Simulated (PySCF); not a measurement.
# C₈H₈: electronic structure in real space, part 2 of 3

Aim: take C₈H₈ and compute its lowest excited states, localise its valence orbitals and probe its ring current by NICS.

PySCF 2.14.0; Gaussian basis, gas phase.

**4. Localised orbitals (PBE0/6-31+g*)**

Contents of input.py:

```python
import numpy as np
from pyscf import gto, scf, dft, lo
from pyscf.data.elements import chemcore

def solve(mol, dm0=None, hcore=None):
    mf = (dft.UKS if mol.spin else dft.RKS)(mol, xc='pbe0')
    mf.grids.level = 3
    mf = mf.density_fit(auxbasis='def2-universal-jkfit')
    mf.conv_tol, mf.max_cycle = 1e-8, 80
    if hcore is not None:
        mf.get_hcore = lambda *args: hcore
    mf.kernel(dm0)
    if not mf.converged:
        mf = mf.newton().run(mf.mo_coeff, mf.mo_occ, max_cycle=30)
    assert mf.converged, 'SCF not converged'
    return mf

mol = gto.M(atom='''
C      0.45798     1.22910     0.25665
C     -0.80062     0.90284    -0.57468
C     -0.02137    -0.20058    -1.32121
C      1.23716     0.12571    -0.48974
C      0.80064    -0.90273     0.57467
C      0.02144     0.20051     1.32121
C     -1.23720    -0.12579     0.48975
C     -0.45803    -1.22906    -0.25666
H      0.82942     2.22568     0.46470
H     -1.44985     1.63487    -1.04059
H     -0.03873    -0.36316    -2.39251
H      2.24029     0.22762    -0.88694
H      1.44994    -1.63468     1.04060
H      0.03876     0.36304     2.39253
H     -2.24032    -0.22777     0.88696
H     -0.82948    -2.22564    -0.46471
''', basis='6-31+g*', charge=0, spin=0, verbose=4)
mf = solve(mol)
occ_all = mf.mo_coeff[:, mf.mo_occ > 0]
occ = occ_all[:, chemcore(mol):]
loc = lo.ibo.ibo(mol, occ, iaos=lo.iao.iao(mol, occ_all))
fock, s = mf.get_fock(), mf.get_ovlp()
ortho = lo.orth_ao(mol, 'meta_lowdin')
ortho = lo.vec_lowdin(lo.iao.iao(mol, occ_all), s)
labels = lo.iao.reference_mol(mol).ao_labels(fmt=None)
vir = lo.vvo.livvo(mol, occ_all, mf.mo_coeff[:, mf.mo_occ == 0])
both = np.hstack([loc, vir])
p = (ortho.T @ s @ both) ** 2
pop = np.array([p[[l[0] == a for l in labels]].sum(0) for a in range(mol.natm)])
spd = np.array([[p[[l[0] == a and l[2][-1] == k for l in labels]].sum(0) for k in 'spd'] for a in range(mol.natm)])
eps = np.einsum('pi,pq,qi->i', both, fock, both)
for i in np.argsort(eps):
    top = np.argsort(-pop[:, i])[:3]
    print('%3d %s %9.4f Eh ' % (i + 1, 'occ' if i < loc.shape[1] else 'vir', eps[i]), '  '.join('%s%d %.3f' % (mol.atom_symbol(a), a + 1, pop[a, i]) for a in top))
np.savez('result.npz', c=both, nocc=loc.shape[1], pop=pop, spd=spd, eps=eps, e=mf.e_tot)
```

On the command line:

```sh
$ OMP_NUM_THREADS=1 python input.py
```

Log:

```text
[ENV] PYSCF_TMPDIR <dir>
[ENV] PYSCF_MAX_MEMORY 1375
[INPUT] verbose = 4
[INPUT] num. atoms = 16
[INPUT] num. electrons = 56
[INPUT] charge = 0
[INPUT] spin (= nelec alpha-beta = 2S) = 0
[INPUT] symmetry False subgroup None
[INPUT] Mole.unit = angstrom
[INPUT] Symbol           X                Y                Z      unit          X                Y                Z       unit  Magmom
[INPUT]  1 C      0.457980000000   1.229100000000   0.256650000000 AA    0.865456770528   2.322662379703   0.484998209870 Bohr   0.0
[INPUT]  2 C     -0.800620000000   0.902840000000  -0.574680000000 AA   -1.512952529849   1.706120334302  -1.085987809265 Bohr   0.0
[INPUT]  3 C     -0.021370000000  -0.200580000000  -1.321210000000 AA   -0.040383447282  -0.379041266065  -2.496725053037 Bohr   0.0
[INPUT]  4 C      1.237160000000   0.125710000000  -0.489740000000 AA    2.337893572267   0.237557471119  -0.925474472244 Bohr   0.0
[INPUT]  5 C      0.800640000000  -0.902730000000   0.574670000000 AA    1.512990324372  -1.705912464429   1.085968912004 Bohr   0.0
[INPUT]  6 C      0.021440000000   0.200510000000   1.321210000000 AA    0.040515728111   0.378908985237   2.496725053037 Bohr   0.0
[INPUT]  7 C     -1.237200000000  -0.125790000000   0.489750000000 AA   -2.337969161312  -0.237708649209   0.925493369506 Bohr   0.0
[INPUT]  8 C     -0.458030000000  -1.229060000000  -0.256660000000 AA   -0.865551256835  -2.322586790658  -0.485017107131 Bohr   0.0
[INPUT]  9 H      0.829420000000   2.225680000000   0.464700000000 AA    1.567376642237   4.205925640922   0.878155730085 Bohr   0.0
[INPUT] 10 H     -1.449850000000   1.634870000000  -1.040590000000 AA   -2.739819421701   3.089456549268  -1.966430107961 Bohr   0.0
[INPUT] 11 H     -0.038730000000  -0.363160000000  -2.392510000000 AA   -0.073189092804  -0.686272939397  -4.521188650283 Bohr   0.0
[INPUT] 12 H      2.240290000000   0.227620000000  -0.886940000000 AA    4.233534539602   0.430139460473  -1.676073688922 Bohr   0.0
[INPUT] 13 H      1.449940000000  -1.634680000000   1.040600000000 AA    2.739989497052  -3.089097501304   1.966449005222 Bohr   0.0
[INPUT] 14 H      0.038760000000   0.363040000000   2.392530000000 AA    0.073245784588   0.686046172262   4.521226444806 Bohr   0.0
[INPUT] 15 H     -2.240320000000  -0.227770000000   0.886960000000 AA   -4.233591231386  -0.430422919392   1.676111483444 Bohr   0.0
[INPUT] 16 H     -0.829480000000  -2.225640000000  -0.464710000000 AA   -1.567490025804  -4.205850051877  -0.878174627347 Bohr   0.0

nuclear repulsion = 372.76746840852
number of shells = 80
number of NR pGTOs = 280
number of NR cGTOs = 160
basis = 6-31+g*
ecp = {}

******** <class 'pyscf.df.df_jk.DFRKS'> ********
method = DFRKS
initial guess = minao
damping factor = 0
level_shift factor = 0
DIIS = <class 'pyscf.scf.diis.CDIIS'>
diis_start_cycle = 1
diis_space = 8
diis_damp = 0
SCF conv_tol = 1e-08
SCF conv_tol_grad = None
SCF max_cycles = 80
direct_scf = False
XC library pyscf.dft.libxc version 7.0.0
    S. Lehtola, C. Steigemann, M. J.T. Oliveira, and M. A.L. Marques.,  SoftwareX 7, 1–5 (2018)
XC functionals = pbe0
    C. Adamo and V. Barone.,  J. Chem. Phys. 110, 6158 (1999)
    M. Ernzerhof and G. E. Scuseria.,  J. Chem. Phys. 110, 5029 (1999)
radial grids:
    Treutler-Ahlrichs [JCP 102, 346 (1995); DOI:10.1063/1.469408] (M4) radial grids

becke partition: Becke, JCP 88, 2547 (1988); DOI:10.1063/1.454033
pruning grids: <function nwchem_prune at 0x7cac67981ee0>
grids dens level: 3
symmetrized grids: False
atomic radii adjust function: <function treutler_atomic_radii_adjust at 0x7cac679823e0>
small_rho_cutoff = 0
Set gradient conv threshold to 0.0001
Initial guess from minao.
tot grids = 191408
******** <class 'pyscf.df.df.DF'> ********
auxbasis = def2-universal-jkfit
init E= -311.004526713415
  HOMO = -0.30592253751638  LUMO = -0.027678732839306  gap/eV = 7.57140
cycle= 1 E= -309.078176142098  delta_E= 1.93  |g|= 0.352  |ddm|= 34.6
  HOMO = -0.209045095394527  LUMO = 0.0233643604786602  gap/eV = 6.32418
cycle= 2 E= -309.058903432162  delta_E= 0.0193  |g|= 0.472  |ddm|= 6.54
  HOMO = -0.267919902312222  LUMO = 0.0146364294423673  gap/eV = 7.68875
cycle= 3 E= -309.114137744558  delta_E= -0.0552  |g|= 0.0381  |ddm|= 3.79
  HOMO = -0.269475214917709  LUMO = 0.0140642372616728  gap/eV = 7.71550
cycle= 4 E= -309.114420640853  delta_E= -0.000283  |g|= 0.00535  |ddm|= 0.204
  HOMO = -0.268692247239285  LUMO = 0.0143098323280881  gap/eV = 7.70088
cycle= 5 E= -309.11442903792  delta_E= -8.4e-06  |g|= 0.000174  |ddm|= 0.0356
  HOMO = -0.268677016125623  LUMO = 0.0143212937258106  gap/eV = 7.70078
cycle= 6 E= -309.11442904636  delta_E= -8.44e-09  |g|= 1.53e-05  |ddm|= 0.00112
  HOMO = -0.268673520781899  LUMO = 0.0143229917078793  gap/eV = 7.70073
Extra cycle  E= -309.114429046339  delta_E= 2.02e-11  |g|= 1.81e-05  |ddm|= 8.04e-05
converged SCF energy = -309.114429046339
 Iterative localization: IB/P4/2x2, 8 iter; Final gradient 3.10e-10
 Iterative localization: IB/P4/2x2, 8 iter; Final gradient 1.16e-09
  9 occ   -0.5044 Eh  C3 0.577  H11 0.420  C8 0.001
  2 occ   -0.5044 Eh  C7 0.577  H15 0.420  C8 0.001
  4 occ   -0.5044 Eh  C2 0.577  H10 0.420  C1 0.001
  3 occ   -0.5044 Eh  C1 0.577  H9 0.420  C2 0.001
  6 occ   -0.5044 Eh  C6 0.577  H14 0.420  C5 0.001
  5 occ   -0.5044 Eh  C8 0.577  H16 0.420  C7 0.001
  7 occ   -0.5044 Eh  C4 0.577  H12 0.420  C5 0.001
  1 occ   -0.5044 Eh  C5 0.577  H13 0.420  C4 0.001
 12 occ   -0.4907 Eh  C4 0.495  C5 0.495  H14 0.002
 18 occ   -0.4907 Eh  C7 0.495  C8 0.495  H11 0.002
  8 occ   -0.4906 Eh  C1 0.495  C2 0.495  H14 0.002
 14 occ   -0.4906 Eh  C5 0.495  C6 0.495  H12 0.002
 15 occ   -0.4906 Eh  C7 0.495  C2 0.495  H9 0.002
 19 occ   -0.4906 Eh  C4 0.495  C1 0.495  H14 0.002
 13 occ   -0.4906 Eh  C8 0.495  C3 0.495  H15 0.002
 10 occ   -0.4906 Eh  C3 0.495  C4 0.495  H13 0.002
 11 occ   -0.4906 Eh  C1 0.495  C6 0.495  H12 0.002
 20 occ   -0.4906 Eh  C5 0.495  C8 0.495  H11 0.002
 16 occ   -0.4906 Eh  C6 0.495  C7 0.495  H13 0.002
 17 occ   -0.4905 Eh  C2 0.495  C3 0.495  H15 0.002
 23 vir    0.3662 Eh  C3 0.499  C2 0.499  C4 0.000
 30 vir    0.3662 Eh  C7 0.499  C6 0.499  C8 0.000
 33 vir    0.3663 Eh  C6 0.499  C1 0.499  C2 0.000
 27 vir    0.3663 Eh  C8 0.499  C5 0.499  C4 0.000
 32 vir    0.3663 Eh  C3 0.499  C8 0.499  C7 0.000
 36 vir    0.3663 Eh  C4 0.499  C3 0.499  C5 0.000
 22 vir    0.3663 Eh  C2 0.499  C7 0.499  C8 0.000
 34 vir    0.3663 Eh  C1 0.499  C4 0.499  C5 0.000
 39 vir    0.3663 Eh  C2 0.499  C1 0.499  C4 0.000
 24 vir    0.3664 Eh  C6 0.499  C5 0.499  C4 0.000
 38 vir    0.3664 Eh  C8 0.499  C7 0.499  C2 0.000
 40 vir    0.3665 Eh  C5 0.499  C4 0.499  C6 0.000
 35 vir    0.4122 Eh  H10 0.566  C2 0.419  C4 0.003
 29 vir    0.4122 Eh  H14 0.566  C6 0.419  C4 0.003
 25 vir    0.4122 Eh  H15 0.566  C7 0.419  C3 0.003
 28 vir    0.4122 Eh  H16 0.566  C8 0.419  C2 0.003
 37 vir    0.4122 Eh  H13 0.566  C5 0.419  C7 0.003
 21 vir    0.4122 Eh  H9 0.566  C1 0.419  C7 0.003
 26 vir    0.4122 Eh  H12 0.566  C4 0.419  C6 0.003
 31 vir    0.4122 Eh  H11 0.566  C3 0.419  C5 0.003
```

Wall time 11 s (1 thread of Intel Xeon 6975P-C (Granite Rapids), shared host); peak memory 0.65 GiB.

**5. Post-processing**

Intrinsic bond orbitals (IBO), occupied:

- σ bond C3–H11 (C3 58 %, H11 42 %; −13.7 eV)
- σ bond C7–H15 (C7 58 %, H15 42 %; −13.7 eV)
- σ bond C2–H10 (C2 58 %, H10 42 %; −13.7 eV)
- σ bond C1–H9 (C1 58 %, H9 42 %; −13.7 eV)
- σ bond C6–H14 (C6 58 %, H14 42 %; −13.7 eV)
- σ bond C8–H16 (C8 58 %, H16 42 %; −13.7 eV)
- σ bond C4–H12 (C4 58 %, H12 42 %; −13.7 eV)
- σ bond C5–H13 (C5 58 %, H13 42 %; −13.7 eV)
- σ bond C4–C5 (C4 50 %, C5 50 %; −13.3 eV)
- σ bond C7–C8 (C7 50 %, C8 50 %; −13.3 eV)
- σ bond C1–C2 (C1 50 %, C2 50 %; −13.3 eV)
- σ bond C5–C6 (C5 50 %, C6 50 %; −13.3 eV)
- σ bond C7–C2 (C7 50 %, C2 50 %; −13.3 eV)
- σ bond C4–C1 (C4 50 %, C1 50 %; −13.3 eV)
- σ bond C8–C3 (C8 50 %, C3 50 %; −13.3 eV)
- σ bond C3–C4 (C3 50 %, C4 50 %; −13.3 eV)
- σ bond C1–C6 (C1 50 %, C6 50 %; −13.3 eV)
- σ bond C5–C8 (C5 50 %, C8 50 %; −13.3 eV)
- σ bond C6–C7 (C6 50 %, C7 50 %; −13.3 eV)
- σ bond C2–C3 (C2 50 %, C3 50 %; −13.3 eV)

[end of part 2 of 3]
